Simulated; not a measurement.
# CsNa2: which structure is lowest, part 2 of 4

2 trial structures of CsNa2 are relaxed, then compared.

DFT PBE, scalar-relativistic, plane waves, PAW.

## 3. The relaxation (candidate A)

input.yaml reads:

```yaml
crystal:
  lattice:
    - [7.8514601365, 0.0, 0.0]
    - [-3.9257300683, 6.799563935, 0.0]
    - [0.0, 0.0, 13.09002421]
  atoms:
    - { symbol: Cs, position: [0.66666667, 0.33333333, 0.937947] }
    - { symbol: Cs, position: [0.33333333, 0.66666667, 0.062053] }
    - { symbol: Cs, position: [0.33333333, 0.66666667, 0.437947] }
    - { symbol: Cs, position: [0.66666667, 0.33333333, 0.562053] }
    - { symbol: Na, position: [0.0, 0.0, 0.0] }
    - { symbol: Na, position: [0.0, 0.0, 0.5] }
    - { symbol: Na, position: [0.16386454, 0.32772908, 0.75] }
    - { symbol: Na, position: [0.67227092, 0.83613546, 0.75] }
    - { symbol: Na, position: [0.16386454, 0.83613546, 0.75] }
    - { symbol: Na, position: [0.83613546, 0.67227092, 0.25] }
    - { symbol: Na, position: [0.32772908, 0.16386454, 0.25] }
    - { symbol: Na, position: [0.83613546, 0.16386454, 0.25] }
basis:
  ecutwfc: 420
kpoints:
  mp_grid: { grid: [6, 6, 4] }
hamiltonian:
  xc: pbe
scf:
  occupations: { method: gaussian, width: 0.1 }
output:
  forces: true
  stress: true
  eigenvalues: true
  write_density: true
  write_potential: true
  elf: true
  volumetric_format: npy
relax:
  adjacent_minimum: "off"
  f_tol: 0.01
  max_steps: 80
  cell: { stress_tol: 0.05 }
```

On the command line:

```console
> dft run input.yaml --threads 1 --pin off --max-ram 2560MiB --backend cpu --events-out ev --progress --plain --runs-dir out
```

Log:

```text
Warning: RAYON_NUM_THREADS=1 ignored (pool sized by the plan → 1); use --threads N
Engine: dft, aarch64-unknown-linux-gnu
Pseudopotentials: kind: paw
Pseudopotential: Cs, paw, valence charge 9, recommended cutoff 420 eV (normal), Cs.paw
Pseudopotential: Na, paw, valence charge 9, recommended cutoff 420 eV (normal), Na.paw
Functional definition: PBE
  parameter kappa = 0.804
  parameter beta = 0.06672455060314922
  exchange = pbe_x(kappa = kappa, mu = beta*pi^2/3)
  correlation = pbe_c(beta = beta)
Crystal: 12 atoms, lattice volume = 698.831 Å³
Basis set: ecut = 420 eV, 13609 PW (Γ), exchange–correlation on 108×108×180 points (8 copies of the dense FFT grid, shifted against one another)
Bands: 66, of which v1, the nominal top of the filled ones, is band 54 counted from 1 (53 counted from 0)
Symmetry: 24 space group operations
Space group: P63/mmc (ITA 194), of the structure as read, at distance tolerance 8.9e-5 Å
k-points: 21 of 144
Non-local potential: Cs, projectors of the file, l = 0: 3, l = 1: 2, l = 2: 2, l = 3: 2
Non-local potential: Na, projectors of the file, l = 0: 3, l = 1: 2, l = 2: 1
PAW form: soft (Blöchl's): semilocal exchange-correlation on the pseudo side does not see the compensation charge
PAW one-centre angular grid: Cs, 194 points (default); XC on 64 Gauss nodes
PAW one-centre angular grid: Na, 110 points (default); XC on 64 Gauss nodes
Initial density: superposition of atomic densities (neutral atoms: chi_scale 0, normalization atom), corrected by the library's trained network
Initial wavefunctions: pseudopotential atomic-orbital guess
Functional: x = pbe(κ = 0.804, μ = 0.2195149727645171), c = pbe(β = 0.06672455060314922)
SCF iter   1: F=—  HF=-34574.419699 eV  |F-HF|=—  |Δ(HF+E_count)|=         —  Δρ=1.36e-3  dr2=9.19e-2  ethr=1.77e-3  ⟨swp⟩=11.1  Hψ=6307  notcnv=0
preconditioner: auto → Kerker (q_TF=auto, 1.999 Å⁻¹)  [metal: Δε(μ)=0.011 eV  Ē_g=2.137 eV  σ=0.100 eV  W_gap=0.06  n_scr=98 (ndim 8)  ℏωp=4.9 eV  f_vac=0.000  D(μ)=8.39/eV (n_scr^D=36)]
SCF iter   2: F=—  HF=-34574.408813 eV  |F-HF|=—  |Δ(HF+E_count)|=   1.09e-2  Δρ=1.00e-3  dr2=5.49e-2  ethr=8.51e-5  ⟨swp⟩=1.5  Hψ=1616  notcnv=0
SCF iter   3: F=—  HF=-34574.394428 eV  |F-HF|=—  |Δ(HF+E_count)|=   1.44e-2  Δρ=5.46e-4  dr2=1.17e-2  ethr=5.08e-5  ⟨swp⟩=2.0  Hψ=1435  notcnv=0
SCF iter   4: F=—  HF=-34574.389955 eV  |F-HF|=—  |Δ(HF+E_count)|=   4.47e-3  Δρ=1.82e-4  dr2=6.22e-4  ethr=1.09e-5  ⟨swp⟩=2.4  Hψ=1719  notcnv=0
SCF iter   5: F=—  HF=-34574.389975 eV  |F-HF|=—  |Δ(HF+E_count)|=   1.98e-5  Δρ=7.30e-5  dr2=1.31e-4  ethr=5.76e-7  ⟨swp⟩=2.9  Hψ=1914  notcnv=0
SCF iter   6: F=—  HF=-34574.389970 eV  |F-HF|=—  |Δ(HF+E_count)|=   5.38e-6  Δρ=2.27e-5  dr2=1.03e-5  ethr=1.21e-7  ⟨swp⟩=2.0  Hψ=1438  notcnv=0
SCF iter   7: F=—  HF=-34574.390110 eV  |F-HF|=—  |Δ(HF+E_count)|=   1.40e-4  Δρ=8.69e-6  dr2=5.40e-7  ethr=9.49e-9  ⟨swp⟩=2.1  Hψ=1974  notcnv=0  defer=14
SCF iter   8: F=-34574.390110 eV  HF=-34574.390110 eV  |F-HF|=8.31e-9  |Δ(HF+E_count)|=   1.40e-7  Δρ=2.73e-6  dr2=9.25e-8  ethr=9.26e-11  ⟨swp⟩=18.8  Hψ=10652  notcnv=0
SCF 1 converged in 8 iterations: F = -34574.390110 eV  dr2 = 9.25e-8
relax step   1: F+E_penalty+E_count = -34574.39011007 eV  Δ(F+E_penalty+E_count) = +0.000e0 eV  max|allowed force component| = 4.322e-3 eV/Å  Δτ_max = 0.0000 Å  P = -0.120 GPa  Ω = 698.831 Å³  (8 SCF iters, dr2 threshold 1.00e-7 eV, accepted)
Crystal: 12 atoms, lattice volume = 695.950 Å³
Basis set: ecut = 420 eV, 13549 PW (Γ), exchange–correlation on 108×108×180 points (8 copies of the dense FFT grid, shifted against one another)
Initial density: handed on by an earlier stage of this run
Initial wavefunctions: those handed on with the density
iter 1 solved again at ethr=2.33e-8 eV; its pass at ethr=3.10e-3 eV (dr2=2.51e-5 eV) is discarded
SCF iter   1: F=—  HF=-34574.392159 eV  |F-HF|=—  |Δ(HF+E_count)|=         —  Δρ=2.44e-5  dr2=9.50e-6  ethr=2.33e-8  ⟨swp⟩=3.6  Hψ=6657  notcnv=0
preconditioner: auto → Kerker (q_TF=auto, 2.000 Å⁻¹)  [metal: Δε(μ)=0.067 eV  Ē_g=2.114 eV  σ=0.100 eV  W_gap=0.34  n_scr=98 (ndim 8)  ℏωp=4.9 eV  f_vac=0.000  D(μ)=8.52/eV (n_scr^D=36)]
SCF iter   2: F=—  HF=-34574.392174 eV  |F-HF|=—  |Δ(HF+E_count)|=   1.44e-5  Δρ=1.48e-5  dr2=5.15e-6  ethr=8.79e-9  ⟨swp⟩=1.0  Hψ=1386  notcnv=0
SCF iter   3: F=—  HF=-34574.392173 eV  |F-HF|=—  |Δ(HF+E_count)|=   9.79e-7  Δρ=5.56e-6  dr2=9.99e-7  ethr=4.77e-9  ⟨swp⟩=2.0  Hψ=1592  notcnv=0
SCF iter   4: F=—  HF=-34574.392172 eV  |F-HF|=—  |Δ(HF+E_count)|=   2.53e-7  Δρ=2.87e-6  dr2=2.14e-7  ethr=9.25e-10  ⟨swp⟩=3.0  Hψ=2746  notcnv=0
SCF iter   5: F=-34574.392172 eV  HF=-34574.392172 eV  |F-HF|=5.28e-9  |Δ(HF+E_count)|=   5.65e-8  Δρ=7.74e-7  dr2=1.26e-8  ethr=3.37e-11  ⟨swp⟩=7.8  Hψ=8166  notcnv=0
SCF 2 converged in 5 iterations: F = -34574.392172 eV  dr2 = 1.26e-8
relax step   2: F+E_penalty+E_count = -34574.39217228 eV  Δ(F+E_penalty+E_count) = -2.062e-3 eV  max|allowed force component| = 3.935e-3 eV/Å  Δτ_max = 0.0011 Å  P = -0.104 GPa  Ω = 695.950 Å³  energy of the carried Pulay correction = +1.830e-5 eV  (5 SCF iters, dr2 threshold 3.64e-8 eV, accepted)
Crystal: 12 atoms, lattice volume = 678.614 Å³
Basis set: ecut = 420 eV, 13261 PW (Γ), exchange–correlation on 108×108×180 points (8 copies of the dense FFT grid, shifted against one another)
iter 1 solved again at ethr=9.20e-7 eV; its pass at ethr=3.10e-3 eV (dr2=9.93e-4 eV) is discarded
SCF iter   1: F=—  HF=-34574.397793 eV  |F-HF|=—  |Δ(HF+E_count)|=         —  Δρ=1.51e-4  dr2=3.72e-4  ethr=9.20e-7  ⟨swp⟩=3.2  Hψ=7152  notcnv=0
preconditioner: auto → Kerker (q_TF=auto, 2.008 Å⁻¹)  [metal: Δε(μ)=0.064 eV  Ē_g=2.136 eV  σ=0.100 eV  W_gap=0.33  n_scr=98 (ndim 8)  ℏωp=4.9 eV  f_vac=0.000  D(μ)=8.43/eV (n_scr^D=36)]
SCF iter   2: F=—  HF=-34574.397759 eV  |F-HF|=—  |Δ(HF+E_count)|=   3.43e-5  Δρ=9.38e-5  dr2=2.09e-4  ethr=3.45e-7  ⟨swp⟩=1.2  Hψ=1394  notcnv=0
SCF iter   3: F=—  HF=-34574.397716 eV  |F-HF|=—  |Δ(HF+E_count)|=   4.27e-5  Δρ=3.64e-5  dr2=3.48e-5  ethr=1.93e-7  ⟨swp⟩=2.1  Hψ=1749  notcnv=0
SCF iter   4: F=—  HF=-34574.397749 eV  |F-HF|=—  |Δ(HF+E_count)|=   3.25e-5  Δρ=1.80e-5  dr2=7.90e-6  ethr=3.22e-8  ⟨swp⟩=2.6  Hψ=2460  notcnv=0
SCF iter   5: F=—  HF=-34574.397874 eV  |F-HF|=—  |Δ(HF+E_count)|=   1.25e-4  Δρ=4.82e-6  dr2=5.41e-7  ethr=7.31e-9  ⟨swp⟩=2.0  Hψ=1517  notcnv=0
SCF iter   6: F=—  HF=-34574.397874 eV  |F-HF|=—  |Δ(HF+E_count)|=   7.58e-8  Δρ=1.67e-6  dr2=4.30e-8  ethr=5.01e-10  ⟨swp⟩=2.5  Hψ=2095  notcnv=0
SCF iter   7: F=-34574.397874 eV  HF=-34574.397874 eV  |F-HF|=1.11e-9  |Δ(HF+E_count)|=   1.07e-9  Δρ=5.67e-7  dr2=3.92e-9  ethr=2.51e-11  ⟨swp⟩=11.1  Hψ=8366  notcnv=0
SCF 3 converged in 7 iterations: F = -34574.397874 eV  dr2 = 3.92e-9
relax step   3: F+E_penalty+E_count = -34574.39787370 eV  Δ(F+E_penalty+E_count) = -5.701e-3 eV  max|allowed force component| = 4.890e-4 eV/Å  Δτ_max = 0.0082 Å  P = +0.004 GPa  Ω = 678.614 Å³  energy of the carried Pulay correction = +1.300e-4 eV  (7 SCF iters, dr2 threshold 2.71e-8 eV, accepted)
Initial wavefunctions: pseudopotential atomic-orbital guess (no wavefunctions were taken with the density)
iter 1 solved again at ethr=5.52e-7 eV; its pass at ethr=3.10e-3 eV (dr2=5.96e-4 eV) is discarded
SCF iter   1: F=—  HF=-34574.397529 eV  |F-HF|=—  |Δ(HF+E_count)|=         —  Δρ=8.68e-6  dr2=6.86e-8  ethr=5.52e-7  ⟨swp⟩=4.2  Hψ=10209  notcnv=0
eigensolver tolerance schedule: the retry pair's looser diagonalisation over-reported the residual by 8686.01 of it (diagonalisation noise at an unbounded share of the residual, at the tolerance the schedule requests for it); recorded, not acted on — ethr = c·dr2/N_el stays at c = 1.0e-1
preconditioner: auto → Kerker (q_TF=auto, 2.008 Å⁻¹)  [metal: Δε(μ)=0.064 eV  Ē_g=2.135 eV  σ=0.100 eV  W_gap=0.33  n_scr=98 (ndim 8)  ℏωp=4.9 eV  f_vac=0.000  D(μ)=8.44/eV (n_scr^D=36)]
SCF iter   2: F=—  HF=-34574.397688 eV  |F-HF|=—  |Δ(HF+E_count)|=   1.59e-4  Δρ=5.59e-6  dr2=3.69e-8  ethr=6.35e-11  ⟨swp⟩=3.8  Hψ=3504  notcnv=0
SCF iter   3: F=—  HF=-34574.397688 eV  |F-HF|=—  |Δ(HF+E_count)|=   2.06e-8  Δρ=1.24e-6  dr2=4.40e-9  ethr=3.42e-11  ⟨swp⟩=2.0  Hψ=2058  notcnv=0
SCF iter   4: F=—  HF=-34574.397688 eV  |F-HF|=—  |Δ(HF+E_count)|=   3.02e-9  Δρ=5.39e-7  dr2=1.86e-9  ethr=4.07e-12  ⟨swp⟩=2.0  Hψ=1505  notcnv=0
SCF iter   5: F=—  HF=-34574.397688 eV  |F-HF|=—  |Δ(HF+E_count)|=  7.20e-10  Δρ=1.92e-7  dr2=3.85e-10  ethr=1.72e-12  ⟨swp⟩=2.0  Hψ=2036  notcnv=0
SCF iter   6: F=-34574.397688 eV  HF=-34574.397688 eV  |F-HF|=1.53e-10  |Δ(HF+E_count)|=  2.91e-11  Δρ=1.79e-7  dr2=1.13e-10  ethr=1.00e-12  ⟨swp⟩=11.2  Hψ=7252  notcnv=0
SCF 4 converged in 6 iterations: F = -34574.397688 eV  dr2 = 1.13e-10
relax step   4: F+E_penalty+E_count = -34574.39768822 eV  Δ(F+E_penalty+E_count) = +1.855e-4 eV  max|allowed force component| = 4.870e-4 eV/Å  Δτ_max = 0.0000 Å  P = +0.005 GPa  Ω = 678.614 Å³  stress off target by 6.64e-3 GPa  SCF on the basis re-selected at this cell (its energy is not comparable with the rows above)  (6 SCF iters)
basis re-selected at this cell: Δ(F+E_penalty+E_count) = +1.855e-4 eV, ΔP = +0.001 GPa vs the last step (what re-selecting the basis moved, of the pressure what is left beyond the Pulay correction that the steps carried, after the strain that the cell walked since its last selection, with what the two solves' SCF thresholds leave and, on support functions, any second-order correction that the steps lacked; it is no measure of the basis error at this ecutwfc). This SCF's stress stands 6.64e-3 GPa from its target on what of the cell is left free (relax.cell.stress_tol is 5.00e-2 GPa) and its largest allowed force component is 4.87e-4 eV/Å (relax.f_tol is 1.00e-2 eV/Å): within both
SCF converged after 6 iterations
Free energy (F): -34574.397688 eV
Harris-Foulkes:  -34574.397688 eV  (|F-HF|=1.53e-10)
Internal energy: -34574.355497 eV  (E = F + TS)
E sigma→0 (E₀):  -34574.376593 eV
Entropy (-TS):   -0.042191 eV (-3.516 meV/atom)
Fermi energy:    2.406371 eV
--- Per-component energies (eV) ---
  E_band       = -2239.364444
  E_kinetic    = 1525.876713
  E_local      = -13627.274685  (includes V_loc(G=0)·N_el)
  E_nonlocal   = 1041.388326
  E_hartree    = 5058.614396
  E_xc         = -999.145850
  E_vxc        = -893.560744  (∫ρ·V_xc dr)
  E_paw        = -22372.453572  (= ΣΔE_a)
  E_vpaw       = -403.021407  (= ΣTr[D̂ρ^β])
  E_aug_tail   = -0.000246  (compensation charges beyond the density's cutoff)
  E_ewald      = -5201.360578
  E_smearing   = -0.042191  (= −TS)
  E_closure    = -0.000000  (closes the sum)
  Σ components = -34574.397688   (vs F -34574.397688, Δ=0.00e0)
--- Forces (eV/Å), atoms counted from 1 ---
  atom   1  Cs     0.00000000     0.00000000     0.00048701
  atom   2  Cs    -0.00000000    -0.00000000    -0.00048701
  atom   3  Cs    -0.00000000    -0.00000000     0.00048701
  atom   4  Cs     0.00000000     0.00000000    -0.00048701
  atom   5  Na    -0.00000000     0.00000000    -0.00000000
  atom   6  Na    -0.00000000    -0.00000000     0.00000000
  atom   7  Na     0.00000000    -0.00000642    -0.00000000
  atom   8  Na     0.00000556     0.00000321     0.00000000
  atom   9  Na    -0.00000556     0.00000321     0.00000000
  atom  10  Na    -0.00000000     0.00000642     0.00000000
  atom  11  Na    -0.00000556    -0.00000321    -0.00000000
  atom  12  Na     0.00000556    -0.00000321    -0.00000000
  max |Σ_I F_I| component: 7.23e-19 eV/Å
--- Stress (GPa, compression-positive) ---
        0.004411       0.000000      -0.000000
       -0.000000       0.004411       0.000000
       -0.000000       0.000000       0.006640
  P = ⅓ Tr σ = 0.0052 GPa (0.052 kbar)
--- Band table (eV; the first three rows and the last of 21) ---
  k-point 0: bands = ["-50.7250", "-50.7250", "-50.7245", "-50.7245", "-50.7245", "-50.7245", "-50.7001", "-50.7001", "-22.6555", "-22.6555", "-22.6555", "-22.6555", "-22.6522", "-22.6514", "-22.6502", "-22.6502", "-22.6496", "-22.6496", "-22.6491", "-22.6491", "-22.6419", "-22.6413", "-22.6300", "-22.6300", "-22.6287", "-22.6287", "-22.6266", "-22.6266", "-22.6258", "-22.6258", "-22.6056", "-22.6054", "-21.0740", "-21.0691", "-21.0551", "-21.0503", "-7.9802", "-7.9802", "-7.9670", "-7.9670", "-7.9459", "-7.9442", "-7.8379", "-7.8370", "-7.8370", "-7.8342", "-7.8237", "-7.8237", "-0.1554", "0.7241", "1.0062", "2.6456", "2.6456", "2.6846", "3.1882", "3.1985", "3.2385", "3.2385", "3.3100", "3.3100", "3.3285", "3.3285", "3.6437", "3.6437", "3.7587", "4.0452"]
  k-point 1: bands = ["-50.7250", "-50.7250", "-50.7245", "-50.7245", "-50.7245", "-50.7245", "-50.7001", "-50.7001", "-22.6555", "-22.6555", "-22.6555", "-22.6555", "-22.6521", "-22.6515", "-22.6501", "-22.6501", "-22.6497", "-22.6497", "-22.6491", "-22.6491", "-22.6418", "-22.6414", "-22.6298", "-22.6298", "-22.6289", "-22.6289", "-22.6264", "-22.6264", "-22.6259", "-22.6259", "-22.6056", "-22.6055", "-21.0734", "-21.0700", "-21.0542", "-21.0508", "-7.9784", "-7.9784", "-7.9691", "-7.9691", "-7.9454", "-7.9442", "-7.8377", "-7.8351", "-7.8349", "-7.8349", "-7.8255", "-7.8255", "-0.0878", "0.4202", "1.3963", "2.5075", "2.6886", "2.6886", "3.0123", "3.0123", "3.0132", "3.2076", "3.3657", "3.3657", "3.5610", "3.5610", "3.6028", "3.6028", "3.8131", "3.9678"]
  k-point 2: bands = ["-50.7250", "-50.7250", "-50.7245", "-50.7245", "-50.7245", "-50.7245", "-50.7001", "-50.7001", "-22.6555", "-22.6555", "-22.6555", "-22.6555", "-22.6518", "-22.6518", "-22.6499", "-22.6499", "-22.6499", "-22.6499", "-22.6491", "-22.6491", "-22.6416", "-22.6416", "-22.6294", "-22.6294", "-22.6294", "-22.6294", "-22.6261", "-22.6261", "-22.6261", "-22.6261", "-22.6055", "-22.6055", "-21.0719", "-21.0719", "-21.0524", "-21.0524", "-7.9739", "-7.9739", "-7.9739", "-7.9739", "-7.9444", "-7.9444", "-7.8368", "-7.8368", "-7.8301", "-7.8301", "-7.8301", "-7.8301", "0.1098", "0.1098", "1.9598", "1.9598", "2.8140", "2.8140", "2.8140", "2.8140", "3.1121", "3.1121", "3.4650", "3.4650", "3.4650", "3.4650", "3.8177", "3.8177", "3.8859", "3.8859"]
  k-point 20: bands = ["-50.7248", "-50.7248", "-50.7247", "-50.7247", "-50.7245", "-50.7245", "-50.7001", "-50.7001", "-22.6550", "-22.6550", "-22.6527", "-22.6527", "-22.6518", "-22.6518", "-22.6511", "-22.6511", "-22.6506", "-22.6506", "-22.6499", "-22.6499", "-22.6354", "-22.6354", "-22.6333", "-22.6333", "-22.6296", "-22.6296", "-22.6287", "-22.6287", "-22.6266", "-22.6266", "-22.6054", "-22.6054", "-21.0645", "-21.0645", "-21.0597", "-21.0597", "-7.9995", "-7.9995", "-7.9731", "-7.9731", "-7.9356", "-7.9356", "-7.8673", "-7.8673", "-7.8112", "-7.8112", "-7.8069", "-7.8069", "0.9435", "0.9435", "1.3399", "1.3399", "1.6915", "1.6915", "2.4890", "2.4890", "3.0707", "3.0707", "3.4860", "3.4860", "3.9839", "3.9839", "4.1028", "4.1028", "4.1218", "4.1218"]
--- Relaxed structure (3 steps of the walk, 3 accepted, 1 SCFs on fresh bases) ---
  F+E_penalty+E_count = -34574.39768822 eV   max|allowed force component| = 4.870e-4 eV/Å   (the final SCF, on the basis selected at the relaxed cell)
  cell:  # Å, volume = 678.6136 Å³
    - [7.774205027045884, 2.8583604147341746e-11, 0.0]
    - [-3.887102513547696, 6.732659047636132, 0.0]
    - [0.0, 0.0, 12.965221062312242]
  atoms:
    - { symbol: Cs, position: [0.6666666666666666, 0.3333333333333334, 0.9376943782579489] }
    - { symbol: Cs, position: [0.3333333333333334, 0.6666666666666667, 0.06230562174205111] }
    - { symbol: Cs, position: [0.3333333333333334, 0.6666666666666667, 0.43769437825794894] }
    - { symbol: Cs, position: [0.6666666666666666, 0.3333333333333334, 0.5623056217420512] }
    - { symbol: Na, position: [-6.322699566749396e-21, 1.727393645765362e-20, -6.211994846754588e-21] }
    - { symbol: Na, position: [-6.322699566749396e-21, 1.727393645765362e-20, 0.5000000000000001] }
    - { symbol: Na, position: [0.16455268733131354, 0.32910537466262707, 0.7500000000000002] }
    - { symbol: Na, position: [0.670894625337373, 0.8354473126686868, 0.7500000000000002] }
    - { symbol: Na, position: [0.16455268733131356, 0.8354473126686867, 0.7500000000000002] }
    - { symbol: Na, position: [0.8354473126686865, 0.6708946253373731, 0.25000000000000006] }
    - { symbol: Na, position: [0.329105374662627, 0.16455268733131354, 0.25000000000000006] }
    - { symbol: Na, position: [0.8354473126686865, 0.16455268733131354, 0.25000000000000006] }
```

It took 4.8 min on 1 thread of Arm Neoverse V1, shared host; peak memory 1.1 GiB.

The steps of the relaxation:

```
step  E - E(step 1) (eV/cell)  largest force component (eV/Å)  pressure (GPa)  volume (Å³)
   1                   0.0000                          0.0043           -0.12       698.83
   2                  -0.0021                          0.0039           -0.10       695.95
   3                  -0.0078                          0.0005            0.00       678.61
   4                  -0.0076                          0.0005            0.01       678.61
```

Step 1 is the start. Step 4 repeats the geometry before it on a plane-wave basis chosen anew for that cell, so its energy need not be comparable with the rows above.

|  | before | after | change |
| --- | --- | --- | --- |
| a (Å) | 7.851 | 7.774 | -1.0 % |
| b (Å) | 7.851 | 7.774 | -1.0 % |
| c (Å) | 13.090 | 12.965 | -1.0 % |
| volume (Å³/atom) | 58.24 | 56.55 | -2.9 % |
| shortest distance (Å) | 3.860 | 3.838 | -0.6 % |
| space group (0.01 Å) | P6_3/mmc | P6_3/mmc | same |

The run keeps the 24 symmetry operations of the start, so it could not have lowered the symmetry.

Density in a lattice plane of the grid's cell (edges 7.77 and 12.97 Å, at 0.329 of the third edge), which holds Cs and Na.

Ten even steps from ' ' (0.01 e/Å³) to '@' (16.42 e/Å³):
```
                            
                            
                            
                            
    @@++                    
                            
                            
                            
                            
                            
                            
                            
                            
                            
                            
                            
                            
                            
                            
                            
```
Columns run along the first of these edges and rows up along the second, over one cell in 14 and 20 even steps from the bottom left corner. Atoms in the plane (fractional): Cs at (0.67, 0.94), Cs at (0.67, 0.56), Na at (0.16, 0.75).

ELF in the same plane.

Ten even steps from ' ' (0.02) to '@' (0.89):
```
..--------    %%@@  --@@++  
::++++++==..  ##@@++%%@@--  
--..    ::--  ..##@@@@++  ..
    **==  ::::    ..      --
  ++--++....==..        ::==
  ..++==  ::::    ....    --
--..    ::--  ..##@@@@++  ..
::++++++==..  ##@@**%%@@--  
..--------    %%@@  --@@++  
..........    ++@@@@@@%%::  
....    ....    ::++==..  ..
::......::----..        ::--
----::::------==++++++++==--
  --====::    ..**%%%%==    
  ::++==..      ++%%%%::    
  --====::    ..**%%%%==    
----::::------==++++++++==--
::......::----..        ::--
....    ....    --++++..  ..
..........    ++@@@@@@%%::  
```
Columns run along the first of these edges and rows up along the second, over one cell in 14 and 20 even steps from the bottom left corner. Atoms in the plane (fractional): Cs at (0.67, 0.94), Cs at (0.67, 0.56), Na at (0.16, 0.75).

Both are smooth fields of the valence electrons: close to the nuclei they are not physical.

Outside the cores ELF peaks at 0.80 between the atoms, 2.3 Å from Na.

(Part 2 of 4 ends here.)
